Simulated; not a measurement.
**F₃H₂InSe: reading failed and doubtful runs**

Aim: try 3 inputs for F₃H₂InSe as typed, read how each ends, and find what has to change.

Program: an electronic-structure code, Gaussian basis. Level of theory: the settings change from run to run. These are calculated values, not measurements.

## Step 1: The relaxed structure

An earlier PBE0-D4 in a triple-zeta def2 set relaxation fixed the geometry. In takes a core potential in def2 sets; no spin-orbit term is included.

SMILES `[F][In-]([F])([F])[SeH2+]`, 7 atoms, charge 0, spin multiplicity 1.

Atoms are counted from 1 here; the program's logs count them from 0.

Bond lengths: F1–In2 1.936 Å, In2–F3 1.946 Å, In2–F4 1.946 Å, In2–Se5 2.784 Å, Se5–H6 1.471 Å, Se5–H7 1.471 Å. Angles: F1–In2–F3 118.5°, F1–In2–F4 118.6°, F1–In2–Se5 105.5°, F3–In2–F4 117.2°, F3–In2–Se5 94.1°, F4–In2–Se5 94.2°, In2–Se5–H6 88.5°, In2–Se5–H7 88.5°, H6–Se5–H7 91.8°.

## Step 2: Attempt 1

Input file in.yaml:

```yaml
crystal:
  periodic: [false, false, false]
  atoms:
    - {symbol: F, position_ang: [-0.889859, -2.019883, 1.546169]}
    - {symbol: In, position_ang: [0.214460, -1.068141, 0.271661]}
    - {symbol: F, position_ang: [1.954667, -0.417787, 0.852067]}
    - {symbol: F, position_ang: [-0.003738, -1.457269, -1.622740]}
    - {symbol: Se, position_ang: [-0.895983, 1.478404, 0.083809]}
    - {symbol: H, position_ang: [0.460331, 2.036185, 0.202685]}
    - {symbol: H, position_ang: [-0.778680, 1.380494, -1.379550]}
basis:
  gaussian: {orbitals: x2c-TZVPPall}
total_charge: 1
magnetization: {spin_polarized: true, initial_magnetization: 1}
hamiltonian: {xc: {name: CAM-B3LYP}, dispersion: d3bj}
multiplicity: 3
output: {forces: true}
```

On the command line:

```bash
> dft run in.yaml --threads 4 --pin off --events-out ev --progress --plain --max-ram 10444MiB
```

What it wrote:

```text
Error: YAML parse error: error: line 16 column 1: unknown field `multiplicity`, expected one of crystal, accuracy, basis, kpoints, hamiltonian, magnetization, projection, total_charge, correlation, batch, efield, external_charges, scf, relax, neb, saddle, md, ramp, phonons, dielectric, real_time, elastic, magnetic_configurations, gw, evaluate, workflow, output, checkpoint, execution
  --> <input>:16:1
   |
14 | magnetization: {spin_polarized: true, initial_magnetization: 1}
15 | hamiltonian: {xc: {name: CAM-B3LYP}, dispersion: d3bj}
16 | multiplicity: 3
   | ^ unknown field `multiplicity`, expected one of crystal, accuracy, basis, kpoints, hamiltonian, magnetization, projection, total_charge, correlation, batch, efield, external_charges, scf, relax, neb, saddle, md, ramp, phonons, dielectric, real_time, elastic, magnetic_configurations, gw, evaluate, workflow, output, checkpoint, execution
17 | output: {forces: true}
   |
```

Run time: 0.05 s. Hardware: 4 threads of Intel Xeon Platinum 8375C at 2.90GHz, shared host.

Diagnosis: Refused before any calculation. The input holds a key that doesn't belong there. Cure: remove the key, or spell it as the input reference has it, and set charge and spin to those of the species named.

## Step 3: Attempt 2

Input file in.yaml:

```yaml
crystal:
  periodic: [false, false, false]
  atoms:
    - {symbol: F, position_ang: [-0.889859, -2.019883, 1.546169]}
    - {symbol: In, position_ang: [0.214460, -1.068141, 0.271661]}
    - {symbol: F, position_ang: [1.954667, -0.417787, 0.852067]}
    - {symbol: F, position_ang: [-0.003738, -1.457269, -1.622740]}
    - {symbol: Se, position_ang: [-0.895983, 1.478404, 0.083809]}
    - {symbol: H, position_ang: [0.460331, 2.036185, 0.202685]}
    - {symbol: H, position_ang: [-0.778680, 1.380494, -1.379550]}
basis:
  gaussian: {orbitals: def2-SVP, final_grid: {core_spheres: 20, valence_spheres: 16, degree: 47}}
magnetization: {spin_polarized: true, initial_magnetization: 0}
hamiltonian: {xc: {name: revPBE}}
outputs: {forces: true}
```

Launched as before.

What it wrote:

```text
Error: YAML parse error: error: line 15 column 1: unknown field `outputs`, expected one of crystal, accuracy, basis, kpoints, hamiltonian, magnetization, projection, total_charge, correlation, batch, efield, external_charges, scf, relax, neb, saddle, md, ramp, phonons, dielectric, real_time, elastic, magnetic_configurations, gw, evaluate, workflow, output, checkpoint, execution
  --> <input>:15:1
   |
13 | magnetization: {spin_polarized: true, initial_magnetization: 0}
14 | hamiltonian: {xc: {name: revPBE}}
15 | outputs: {forces: true}
   | ^ unknown field `outputs`, expected one of crystal, accuracy, basis, kpoints, hamiltonian, magnetization, projection, total_charge, correlation, batch, efield, external_charges, scf, relax, neb, saddle, md, ramp, phonons, dielectric, real_time, elastic, magnetic_configurations, gw, evaluate, workflow, output, checkpoint, execution
```

Wall time 0.05 s (4 threads of Intel Xeon Platinum 8375C at 2.90GHz, shared host).

**Diagnosis.** Refused before any calculation. The input holds a key that doesn't belong there. To mend it, remove the key, or spell it as the input reference has it.

## Step 4: Attempt 3

Input file in.yaml:

```yaml
crystal:
  periodic: [false, false, false]
  atoms:
    - {symbol: F, position_ang: [-1.681590, -3.817028, 2.921837]}
    - {symbol: In, position_ang: [0.405271, -2.018495, 0.513365]}
    - {symbol: F, position_ang: [3.693786, -0.789503, 1.610174]}
    - {symbol: F, position_ang: [-0.007063, -2.753841, -3.066535]}
    - {symbol: Se, position_ang: [-1.693163, 2.793780, 0.158376]}
    - {symbol: H, position_ang: [0.869900, 3.847833, 0.383019]}
    - {symbol: H, position_ang: [-1.471492, 2.608756, -2.606973]}
basis:
  gaussian: {orbitals: x2c-TZVPPall}
hamiltonian: {xc: {name: B97M-V}}
output: {forces: true}
```

Launched as before.

What it wrote:

```text
Functional definition: B97M-V
  name "B97M-V"
  cite "Mardirossian & Head-Gordon, J. Chem. Phys. 142, 074111 (2015) doi:10.1063/1.4907719"
  cite "Becke, J. Chem. Phys. 107, 8554 (1997) doi:10.1063/1.475007"
  cite "Vydrov & Van Voorhis, J. Chem. Phys. 133, 244103 (2010) doi:10.1063/1.3521275"
  # Of w^i u^j: cxij and so on, Table III.
  parameter cx00 = 1.000
  parameter cx01 = 1.308
  parameter cx02 = 1.901
  parameter cx10 = 0.416
  parameter cx11 = 3.070
  parameter css00 = 1.000
  parameter css02 = -1.855
  parameter css10 = -5.668
  parameter css32 = -20.497
  parameter css42 = -20.364
  parameter cos00 = 1.000
  parameter cos01 = 1.573
  parameter cos03 = -6.298
  parameter cos10 = 2.535
  parameter cos32 = -6.427
  parameter b = 6.0
  parameter c = 0.01
  gx(w, u) = cx00 + cx01*u + cx02*u^2 + (cx10 + cx11*u)*w
  gss(w, u) = css00 + css02*u^2 + css10*w + (css32*w^3 + css42*w^4)*u^2
  gos(w, u) = cos00 + cos01*u + cos03*u^3 + cos10*w + cos32*w^3*u^2
  exchange = spin_sum(e_x_unif_s*gx(b97_w, b97_u_x))
  correlation = spin_sum(e_c_pw_mod_same_spin*gss(b97_w, b97_u_same))
      + integral(e_c_pw_mod_opposite_spin*gos(b97_w_opposite, b97_u_opposite)) + vv10(b, c)
1518 factors; their error is unknown
mean field evaluation 1: about -234249.5830 eV, gradient 1.0e2 eV
mean field evaluation 2: about -232423.9761 eV, gradient 4.5e2 eV
mean field evaluation 4: about -233936.1337 eV, gradient 1.5e2 eV
mean field evaluation 8: about -234284.5484 eV, gradient 1.2e1 eV
mean field evaluation 16: about -234285.2390 eV, gradient 9.5e-1 eV
mean field evaluation 32: about -234285.2308 eV, gradient 3.5e0 eV
mean field evaluation 64: about -234285.2733 eV, gradient 6.1e-3 eV
mean field evaluation 96: about -234224.6285 eV, gradient 1.3e2 eV
mean field evaluation 128: about -234285.2630 eV, gradient 3.6e-1 eV
mean field evaluation 160: about -234285.2721 eV, gradient 7.1e-2 eV
mean field evaluation 192: about -234285.2722 eV, gradient 4.4e-2 eV
Error: SIGTERM received: run cancelled behind 211 evaluations of the mean field
```

Wall time 91 s (4 threads of Intel Xeon Platinum 8375C at 2.90GHz, shared host).

**Diagnosis.** The run hit its time limit. The coordinates are in bohr but typed as ångström. The shortest distance is 2.78 Å (Se5–H7), against 1.47 Å in the relaxed molecule. To mend it, take the coordinates from the file in ångström.

## Step 5: Summary

```
attempt                   level    ended                                              cause    time
      1  CAM-B3LYP/x2c-TZVPPall  refused    the input holds a key that doesn't belong there  0.05 s
      2         revPBE/def2-SVP  refused    the input holds a key that doesn't belong there  0.05 s
      3     B97M-V/x2c-TZVPPall  timeout  the coordinates are in bohr but typed as ångström    91 s
```

2 refused, 1 timeout. A refusal costs next to no computing time.
